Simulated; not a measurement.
# ScH2Cl: what a guessed cell relaxes into, part 2 of 2

The task: take a trial cell of ScH2Cl to zero force and stress.

DFT PBE, scalar-relativistic, plane waves, PAW. The steps go on from the part before.

## (5) Full relaxation

The end of the coarse run is made exact in the group found at a tolerance of 0.06 Å and reduced to its primitive cell.

Input file input.yaml:

```yaml
crystal:
  lattice:
    - [-1.8523739616, 1.8523739616, 3.3904858087]
    - [1.8523739616, -1.8523739616, 3.3904858087]
    - [1.8523739616, 1.8523739616, -3.3904858087]
  atoms:
    - { symbol: Sc, position: [0.0, 0.0, 0.0] }
    - { symbol: H, position: [0.75, 0.25, 0.5] }
    - { symbol: H, position: [0.25, 0.75, 0.5] }
    - { symbol: Cl, position: [0.5, 0.5, 0.0] }
basis:
  ecutwfc: 420
kpoints:
  mp_grid: { grid: [18, 18, 18] }
hamiltonian:
  xc: pbe
scf:
  occupations: { method: gaussian, width: 0.1 }
output:
  forces: true
  stress: true
  eigenvalues: true
relax:
  adjacent_minimum: "off"
  f_tol: 0.01
  max_steps: 80
  cell: { stress_tol: 0.05 }
```

On the command line:

```bash
$ dft run input.yaml --threads 1 --pin off --max-ram 2048MiB --backend cpu --events-out ev --progress --plain --runs-dir out
```

Log:

```text
Warning: RAYON_NUM_THREADS=1 ignored (pool sized by the plan → 1); use --threads N
Engine: dft, x86_64-unknown-linux-gnu
Pseudopotentials: kind: paw
Pseudopotential: Sc, paw, valence charge 11, recommended cutoff 420 eV (normal), Sc.paw
Pseudopotential: H, paw, valence charge 1, recommended cutoff 420 eV (normal), H.paw
Pseudopotential: Cl, paw, valence charge 7, recommended cutoff 420 eV (normal), Cl.paw
Functional definition: PBE
  parameter kappa = 0.804
  parameter beta = 0.06672455060314922
  exchange = pbe_x(kappa = kappa, mu = beta*pi^2/3)
  correlation = pbe_c(beta = beta)
Crystal: 4 atoms, lattice volume = 46.535 Å³
Basis set: ecut = 420 eV, 903 PW (Γ), exchange–correlation on 60×60×60 points (8 copies of the dense FFT grid, shifted against one another)
Bands: 14, of which v1, the nominal top of the filled ones, is band 10 counted from 1 (9 counted from 0)
Symmetry: 16 space group operations
Space group: I4/mmm (ITA 139), of the structure as read, at distance tolerance 3.6e-5 Å
k-points: 480 of 5832
Non-local potential: Sc, projectors of the file, l = 0: 3, l = 1: 2, l = 2: 3, l = 3: 1
Non-local potential: H, projectors of the file, l = 0: 2, l = 1: 1
Non-local potential: Cl, projectors of the file, l = 0: 2, l = 1: 2, l = 2: 2
PAW form: soft (Blöchl's): semilocal exchange-correlation on the pseudo side does not see the compensation charge
PAW one-centre angular grid: Sc, 590 points (default); XC on 64 Gauss nodes
PAW one-centre angular grid: H, 110 points (default); XC on 64 Gauss nodes
PAW one-centre angular grid: Cl, 110 points (default); XC on 64 Gauss nodes
Initial density: superposition of atomic densities (neutral atoms: chi_scale 0, normalization atom), corrected by the library's trained network
Initial wavefunctions: pseudopotential atomic-orbital guess
Functional: x = pbe(κ = 0.804, μ = 0.2195149727645171), c = pbe(β = 0.06672455060314922)
SCF iter   1: F=—  HF=-3248.063574 eV  |F-HF|=—  |Δ(HF+E_count)|=         —  Δρ=1.48e-2  dr2=1.54e-1  ethr=1.77e-3  ⟨swp⟩=4.8  Hψ=32479  notcnv=0
preconditioner: auto → Kerker (q_TF=auto, 2.370 Å⁻¹)  [metal: Δε(μ)=0.004 eV  Ē_g=8.204 eV  σ=0.100 eV  W_gap=0.02  n_scr=10 (ndim 8)  ℏωp=18.9 eV  f_vac=0.000  D(μ)=0.39/eV (n_scr^D=0)]
SCF iter   2: F=—  HF=-3248.030019 eV  |F-HF|=—  |Δ(HF+E_count)|=   3.36e-2  Δρ=3.63e-3  dr2=5.18e-3  ethr=7.69e-4  ⟨swp⟩=2.0  Hψ=12442  notcnv=0
SCF iter   3: F=—  HF=-3248.029250 eV  |F-HF|=—  |Δ(HF+E_count)|=   7.69e-4  Δρ=1.88e-3  dr2=1.23e-3  ethr=2.59e-5  ⟨swp⟩=2.0  Hψ=9002  notcnv=0
SCF iter   4: F=—  HF=-3248.029308 eV  |F-HF|=—  |Δ(HF+E_count)|=   5.82e-5  Δρ=3.82e-4  dr2=4.79e-5  ethr=6.17e-6  ⟨swp⟩=2.1  Hψ=9041  notcnv=0
SCF iter   5: F=—  HF=-3248.029329 eV  |F-HF|=—  |Δ(HF+E_count)|=   2.07e-5  Δρ=6.69e-5  dr2=2.54e-6  ethr=2.39e-7  ⟨swp⟩=2.3  Hψ=9970  notcnv=0
SCF iter   6: F=—  HF=-3248.029329 eV  |F-HF|=—  |Δ(HF+E_count)|=   3.60e-7  Δρ=1.78e-5  dr2=2.21e-7  ethr=1.27e-8  ⟨swp⟩=2.1  Hψ=9406  notcnv=0
SCF iter   7: F=-3248.029329 eV  HF=-3248.029329 eV  |F-HF|=2.86e-9  |Δ(HF+E_count)|=   1.26e-8  Δρ=4.88e-6  dr2=1.72e-8  ethr=5.00e-10  ⟨swp⟩=4.1  Hψ=20873  notcnv=0
SCF 1 converged in 7 iterations: F = -3248.029329 eV  dr2 = 1.72e-8
relax step   1: F+E_penalty+E_count = -3248.02932917 eV  Δ(F+E_penalty+E_count) = +0.000e0 eV  max|allowed force component| = 4.066e-19 eV/Å  Δτ_max = 0.0000 Å  P = +0.051 GPa  Ω = 46.535 Å³  (7 SCF iters, dr2 threshold 1.00e-7 eV, accepted)
Crystal: 4 atoms, lattice volume = 46.771 Å³
Initial density: handed on by an earlier stage of this run
Initial wavefunctions: those handed on with the density
iter 1 solved again at ethr=1.27e-6 eV; its pass at ethr=3.10e-3 eV (dr2=2.53e-4 eV) is discarded
SCF iter   1: F=—  HF=-3248.029944 eV  |F-HF|=—  |Δ(HF+E_count)|=         —  Δρ=6.17e-4  dr2=2.15e-4  ethr=1.27e-6  ⟨swp⟩=2.0  Hψ=42890  notcnv=0
preconditioner: auto → Kerker (q_TF=auto, 2.368 Å⁻¹)  [metal: Δε(μ)=0.019 eV  Ē_g=7.902 eV  σ=0.100 eV  W_gap=0.11  n_scr=10 (ndim 8)  ℏωp=18.8 eV  f_vac=0.000  D(μ)=0.56/eV (n_scr^D=0)]
SCF iter   2: F=—  HF=-3248.029896 eV  |F-HF|=—  |Δ(HF+E_count)|=   4.75e-5  Δρ=3.26e-4  dr2=5.61e-5  ethr=1.07e-6  ⟨swp⟩=2.3  Hψ=8749  notcnv=0
SCF iter   3: F=—  HF=-3248.029883 eV  |F-HF|=—  |Δ(HF+E_count)|=   1.31e-5  Δρ=7.70e-5  dr2=3.26e-6  ethr=2.81e-7  ⟨swp⟩=2.0  Hψ=8634  notcnv=0
SCF iter   4: F=—  HF=-3248.029883 eV  |F-HF|=—  |Δ(HF+E_count)|=   9.58e-8  Δρ=3.82e-5  dr2=6.33e-7  ethr=1.63e-8  ⟨swp⟩=2.9  Hψ=11404  notcnv=0
SCF iter   5: F=-3248.029883 eV  HF=-3248.029883 eV  |F-HF|=1.15e-8  |Δ(HF+E_count)|=   4.58e-8  Δρ=7.52e-6  dr2=1.90e-8  ethr=2.00e-9  ⟨swp⟩=4.2  Hψ=26348  notcnv=0
SCF 2 converged in 5 iterations: F = -3248.029883 eV  dr2 = 1.90e-8
relax step   2: F+E_penalty+E_count = -3248.02988303 eV  Δ(F+E_penalty+E_count) = -5.539e-4 eV  max|allowed force component| = 1.084e-19 eV/Å  Δτ_max = 0.0000 Å  P = -0.189 GPa  Ω = 46.771 Å³  energy of the carried Pulay correction = -1.245e-4 eV  (5 SCF iters, dr2 threshold 4.00e-7 eV, accepted)
Crystal: 4 atoms, lattice volume = 46.697 Å³
iter 1 solved again at ethr=4.11e-6 eV; its pass at ethr=3.10e-3 eV (dr2=8.23e-4 eV) is discarded
SCF iter   1: F=—  HF=-3248.030175 eV  |F-HF|=—  |Δ(HF+E_count)|=         —  Δρ=1.36e-3  dr2=9.52e-4  ethr=4.11e-6  ⟨swp⟩=2.2  Hψ=48573  notcnv=0
preconditioner: auto → Kerker (q_TF=auto, 2.369 Å⁻¹)  [metal: Δε(μ)=0.008 eV  Ē_g=7.946 eV  σ=0.100 eV  W_gap=0.04  n_scr=10 (ndim 8)  ℏωp=18.8 eV  f_vac=0.000  D(μ)=0.54/eV (n_scr^D=0)]
SCF iter   2: F=—  HF=-3248.030055 eV  |F-HF|=—  |Δ(HF+E_count)|=   1.20e-4  Δρ=6.08e-4  dr2=1.40e-4  ethr=4.11e-6  ⟨swp⟩=2.0  Hψ=7371  notcnv=0
SCF iter   3: F=—  HF=-3248.030059 eV  |F-HF|=—  |Δ(HF+E_count)|=   4.20e-6  Δρ=2.68e-4  dr2=2.68e-5  ethr=6.98e-7  ⟨swp⟩=2.7  Hψ=9266  notcnv=0
SCF iter   4: F=—  HF=-3248.030066 eV  |F-HF|=—  |Δ(HF+E_count)|=   7.49e-6  Δρ=6.56e-5  dr2=1.07e-6  ethr=1.34e-7  ⟨swp⟩=2.1  Hψ=8330  notcnv=0
SCF iter   5: F=-3248.030067 eV  HF=-3248.030067 eV  |F-HF|=9.81e-9  |Δ(HF+E_count)|=   8.89e-7  Δρ=7.07e-6  dr2=1.68e-8  ethr=1.46e-9  ⟨swp⟩=5.1  Hψ=28653  notcnv=0
SCF 3 converged in 5 iterations: F = -3248.030067 eV  dr2 = 1.68e-8
relax step   3: F+E_penalty+E_count = -3248.03006731 eV  Δ(F+E_penalty+E_count) = -1.843e-4 eV  max|allowed force component| = 1.626e-19 eV/Å  Δτ_max = 0.0000 Å  P = +0.327 GPa  Ω = 46.697 Å³  energy of the carried Pulay correction = -6.621e-5 eV  (5 SCF iters, dr2 threshold 2.92e-7 eV, accepted)
Crystal: 4 atoms, lattice volume = 46.798 Å³
iter 1 solved again at ethr=1.15e-6 eV; its pass at ethr=3.10e-3 eV (dr2=2.31e-4 eV) is discarded
SCF iter   1: F=—  HF=-3248.030559 eV  |F-HF|=—  |Δ(HF+E_count)|=         —  Δρ=6.41e-4  dr2=2.35e-4  ethr=1.15e-6  ⟨swp⟩=2.4  Hψ=46900  notcnv=0
preconditioner: auto → Kerker (q_TF=auto, 2.368 Å⁻¹)  [metal: Δε(μ)=0.024 eV  Ē_g=7.921 eV  σ=0.100 eV  W_gap=0.13  n_scr=10 (ndim 8)  ℏωp=18.8 eV  f_vac=0.000  D(μ)=0.54/eV (n_scr^D=0)]
SCF iter   2: F=—  HF=-3248.030528 eV  |F-HF|=—  |Δ(HF+E_count)|=   3.15e-5  Δρ=2.74e-4  dr2=2.51e-5  ethr=1.15e-6  ⟨swp⟩=2.0  Hψ=7388  notcnv=0
SCF iter   3: F=—  HF=-3248.030529 eV  |F-HF|=—  |Δ(HF+E_count)|=   1.80e-6  Δρ=1.36e-4  dr2=6.56e-6  ethr=1.26e-7  ⟨swp⟩=2.1  Hψ=9460  notcnv=0
SCF iter   4: F=-3248.030532 eV  HF=-3248.030531 eV  |F-HF|=1.12e-7  |Δ(HF+E_count)|=   2.01e-6  Δρ=2.73e-5  dr2=1.86e-7  ethr=2.00e-9  ⟨swp⟩=3.1  Hψ=25242  notcnv=0
the search or the solves at the SCF's close seem to have found levels that the self-consistency loop had missed (the run counts 1). By its estimate they hold under 1e-12 electrons; where the run keeps them, the occupations were computed again with them
SCF 4 converged in 4 iterations: F = -3248.030532 eV  dr2 = 1.86e-7
relax step   4: F+E_penalty+E_count = -3248.03053161 eV  Δ(F+E_penalty+E_count) = -4.643e-4 eV  max|allowed force component| = 3.253e-19 eV/Å  Δτ_max = 0.0000 Å  P = -0.018 GPa  Ω = 46.798 Å³  energy of the carried Pulay correction = -1.296e-4 eV  (4 SCF iters, dr2 threshold 4.00e-7 eV, accepted)
Initial wavefunctions: pseudopotential atomic-orbital guess (no wavefunctions were taken with the density)
iter 1 solved again at ethr=7.80e-8 eV; its pass at ethr=3.10e-3 eV (dr2=1.56e-5 eV) is discarded
SCF iter   1: F=—  HF=-3248.030653 eV  |F-HF|=—  |Δ(HF+E_count)|=         —  Δρ=1.00e-4  dr2=2.89e-7  ethr=7.80e-8  ⟨swp⟩=3.0  Hψ=51808  notcnv=0
preconditioner: auto → Kerker (q_TF=auto, 2.368 Å⁻¹)  [metal: Δε(μ)=0.008 eV  Ē_g=7.916 eV  σ=0.100 eV  W_gap=0.05  n_scr=10 (ndim 8)  ℏωp=18.8 eV  f_vac=0.000  D(μ)=0.55/eV (n_scr^D=0)]
SCF iter   2: F=—  HF=-3248.030676 eV  |F-HF|=—  |Δ(HF+E_count)|=   2.31e-5  Δρ=5.20e-5  dr2=9.59e-8  ethr=1.44e-9  ⟨swp⟩=2.3  Hψ=9172  notcnv=0
SCF iter   3: F=—  HF=-3248.030684 eV  |F-HF|=—  |Δ(HF+E_count)|=   8.12e-6  Δρ=4.56e-6  dr2=6.91e-9  ethr=4.79e-10  ⟨swp⟩=2.0  Hψ=9120  notcnv=0
SCF iter   4: F=—  HF=-3248.030684 eV  |F-HF|=—  |Δ(HF+E_count)|=   1.58e-8  Δρ=2.87e-6  dr2=8.94e-10  ethr=3.45e-11  ⟨swp⟩=2.9  Hψ=11596  notcnv=0
SCF iter   5: F=-3248.030684 eV  HF=-3248.030684 eV  |F-HF|=3.54e-10  |Δ(HF+E_count)|=   2.25e-8  Δρ=3.94e-7  dr2=2.82e-11  ethr=1.00e-12  ⟨swp⟩=3.1  Hψ=23215  notcnv=0
SCF 5 converged in 5 iterations: F = -3248.030684 eV  dr2 = 2.82e-11
relax step   5: F+E_penalty+E_count = -3248.03068378 eV  Δ(F+E_penalty+E_count) = -1.522e-4 eV  max|allowed force component| = 4.879e-19 eV/Å  Δτ_max = 0.0000 Å  P = -0.015 GPa  Ω = 46.798 Å³  stress off target by 3.25e-2 GPa  SCF on the basis re-selected at this cell (its energy is not comparable with the rows above)  (5 SCF iters)
basis re-selected at this cell: Δ(F+E_penalty+E_count) = -1.522e-4 eV, ΔP = +0.002 GPa vs the last step (what re-selecting the basis moved, of the pressure what is left beyond the Pulay correction that the steps carried, after the strain that the cell walked since its last selection, with what the two solves' SCF thresholds leave and, on support functions, any second-order correction that the steps lacked; it is no measure of the basis error at this ecutwfc). This SCF's stress stands 3.25e-2 GPa from its target on what of the cell is left free (relax.cell.stress_tol is 5.00e-2 GPa) and its largest allowed force component is 4.88e-19 eV/Å (relax.f_tol is 1.00e-2 eV/Å): within both
SCF converged after 5 iterations
Free energy (F): -3248.030684 eV
Harris-Foulkes:  -3248.030684 eV  (|F-HF|=3.54e-10)
Internal energy: -3248.027952 eV  (E = F + TS)
E sigma→0 (E₀):  -3248.029318 eV
Entropy (-TS):   -0.002731 eV (-0.683 meV/atom)
Fermi energy:    8.535361 eV
--- Per-component energies (eV) ---
  E_band       = -185.511441
  E_kinetic    = 449.975946
  E_local      = -1060.418495  (includes V_loc(G=0)·N_el)
  E_nonlocal   = 111.818038
  E_hartree    = 350.786317
  E_xc         = -230.420394
  E_vxc        = -275.867527  (∫ρ·V_xc dr)
  E_paw        = -1614.648263  (= ΣΔE_a)
  E_vpaw       = -112.590043  (= ΣTr[D̂ρ^β])
  E_aug_tail   = -0.002027  (compensation charges beyond the density's cutoff)
  E_ewald      = -1255.119076
  E_smearing   = -0.002731  (= −TS)
  E_closure    = -0.000000  (closes the sum)
  Σ components = -3248.030684   (vs F -3248.030684, Δ=0.00e0)
--- Forces (eV/Å), atoms counted from 1 ---
  atom   1  Sc     0.00000000     0.00000000    -0.00000000
  atom   2  H     -0.00000000    -0.00000000     0.00000000
  atom   3  H     -0.00000000     0.00000000     0.00000000
  atom   4  Cl    -0.00000000     0.00000000    -0.00000000
  max |Σ_I F_I| component: 2.17e-19 eV/Å
--- Stress (GPa, compression-positive) ---
       -0.032458       0.000000       0.000000
        0.000000      -0.032458       0.000000
       -0.000000       0.000000       0.019495
  P = ⅓ Tr σ = -0.0151 GPa (-0.151 kbar)
--- Band table (eV; the first three rows and the last of 480) ---
  k-point 0: bands = ["-42.4524", "-21.0229", "-21.0229", "-20.9693", "-8.7671", "3.8438", "3.8438", "4.0571", "4.1636", "7.5395", "8.5413", "9.0362", "9.0562", "9.0562"]
  k-point 1: bands = ["-42.4521", "-21.0261", "-21.0247", "-20.9693", "-8.7393", "3.3801", "3.7701", "4.1386", "4.4152", "7.6852", "8.0114", "9.1403", "9.1601", "9.5793"]
  k-point 2: bands = ["-42.4512", "-21.0347", "-21.0300", "-20.9692", "-8.6623", "2.7687", "3.5856", "4.0748", "4.8031", "7.3182", "8.0754", "9.3237", "9.3658", "10.1505"]
  k-point 479: bands = ["-42.4508", "-21.0276", "-21.0276", "-20.9953", "-8.5066", "1.0168", "3.6045", "3.6045", "5.5356", "9.1325", "9.1538", "9.8977", "9.9599", "9.9599"]
--- Relaxed structure (4 steps of the walk, 4 accepted, 1 SCFs on fresh bases) ---
  F+E_penalty+E_count = -3248.03068378 eV   max|allowed force component| = 4.879e-19 eV/Å   (the final SCF, on the basis selected at the relaxed cell)
  cell:  # Å, volume = 46.7979 Å³
    - [-1.8427682911216645, 1.8427682911216645, 3.445282530879451]
    - [1.8427682911216645, -1.8427682911216645, 3.445282530879451]
    - [1.8427682911216645, 1.8427682911216645, -3.445282530879451]
  atoms:
    - { symbol: Sc, position: [-2.0408063259405103e-70, -3.0333308032883406e-36, -3.0333308032883406e-36] }
    - { symbol: H, position: [0.75, 0.24999999999999997, 0.49999999999999994] }
    - { symbol: H, position: [0.24999999999999997, 0.75, 0.49999999999999994] }
    - { symbol: Cl, position: [0.5, 0.5, -3.802984389141293e-36] }
```

It took 86 s on 1 thread of Intel Xeon Platinum 8488C (Sapphire Rapids), shared host; peak memory 0.65 GiB.

Relaxation path:

| step | E - E(step 1) (eV/cell) | largest force component (eV/Å) | pressure (GPa) | volume (Å³) |
| --- | --- | --- | --- | --- |
| 1 | 0.0000 | 0.0000 | 0.05 | 46.53 |
| 2 | -0.0006 | 0.0000 | -0.19 | 46.77 |
| 3 | -0.0007 | 0.0000 | 0.33 | 46.70 |
| 4 | -0.0012 | 0.0000 | -0.02 | 46.80 |
| 5 | -0.0014 | 0.0000 | -0.02 | 46.80 |

Step 1 is the start. Step 5 repeats the geometry before it on a plane-wave basis chosen anew for that cell, so its energy need not be comparable with the rows above.

Lengths and angles in the start's conventional setting:

|  | before | after | change |
| --- | --- | --- | --- |
| a (Å) | 3.705 | 3.686 | -0.5 % |
| b (Å) | 3.705 | 3.686 | -0.5 % |
| c (Å) | 6.781 | 6.891 | +1.6 % |
| volume (Å³/atom) | 11.63 | 11.70 | +0.6 % |
| shortest distance (Å) | 2.511 | 2.523 | +0.5 % |
| space group (0.01 Å) | I4/mmm | I4/mmm | same |

Forces and stress were held to the start's 16 operations: a distortion of lower symmetry was not tested.

## (6) A run with other settings

Input file input.yaml:

```yaml
crystal:
  lattice:
    - [-1.8427682911, 1.8427682911, 3.4452825309]
    - [1.8427682911, -1.8427682911, 3.4452825309]
    - [1.8427682911, 1.8427682911, -3.4452825309]
  atoms:
    - { symbol: Sc, position: [0.0, 0.0, 0.0] }
    - { symbol: H, position: [0.75, 0.25, 0.5] }
    - { symbol: H, position: [0.25, 0.75, 0.5] }
    - { symbol: Cl, position: [0.5, 0.5, 0.0] }
basis:
  ecutwfc: 420
kpoints:
  mp_grid: { grid: [18, 18, 18] }
hamiltonian:
  xc: pbe
  hubbard: { sites: [{ species: Sc, l: f, u_eff: 30.0 }] }
scf:
  occupations: { method: gaussian, width: 0.1 }
  max_iter: 75
output:
  forces: true
  eigenvalues: true
  stress: true
```

On the command line:

```bash
$ dft run input.yaml --threads 1 --pin off --max-ram 2048MiB --backend cpu --events-out ev --progress --plain --runs-dir out
```

Log:

```text
Error: inconsistent input (hamiltonian.hubbard.sites[].l, hamiltonian.hubbard.sites[].shell): the file of Sc doesn't list 4f, and it can't be added: PBE doesn't bind the shell 4f of the free atom, whose level lies at +1.03 eV. Type an atom or ion with it (hamiltonian.pseudopotentials.projection_atoms), take another file or name another shell
```

Run time: 0.12 s. Hardware: 1 thread of Intel Xeon Platinum 8488C (Sapphire Rapids), shared host; peak memory 0.1 GiB.

## (7) Reading the log

The run ended at the input check. It says: «inconsistent input (hamiltonian.hubbard.sites[].l, hamiltonian.hubbard.sites[].shell): the file of Sc doesn't list 4f, and it can't be added: PBE doesn't bind the shell 4f of the free atom, whose level lies at +1.03 eV ...»

In the input, hamiltonian.hubbard.sites is [{species: Sc, l: f, u_eff: 30.0}]. The Hubbard term names a species or shell that the system's potentials don't have.

What to do: delete hamiltonian.hubbard.sites.

## (8) What came out

This closing draws on all 2 parts. Changes of volume or cell count from the first structure of part 1.

| quantity | value |
| --- | --- |
| symmetry at the end (tolerance 0.05 Å) | space group I4/mmm (No. 139) |
| conventional cell | a = 3.686 Å, b = 3.686 Å, c = 6.891 Å, α = 90.00°, β = 90.00°, γ = 90.00° |
| volume | 11.70 Å³/atom |
| energy over the elements (uncorrected; H, N, O, F and Cl as molecules) | -0.26 eV/atom |
| gap on the mesh | none (metal) |

What this shows: The space group I4/mmm (No. 139) is kept, and the volume per atom shrinks by 17.2 % from the first guess. A negative formation energy is needed for stability but isn't enough; other structures and compounds were not set against it here. No finished test with a distortion of lower symmetry is shown, so the end may be a saddle point. Other magnetic orders were not searched.
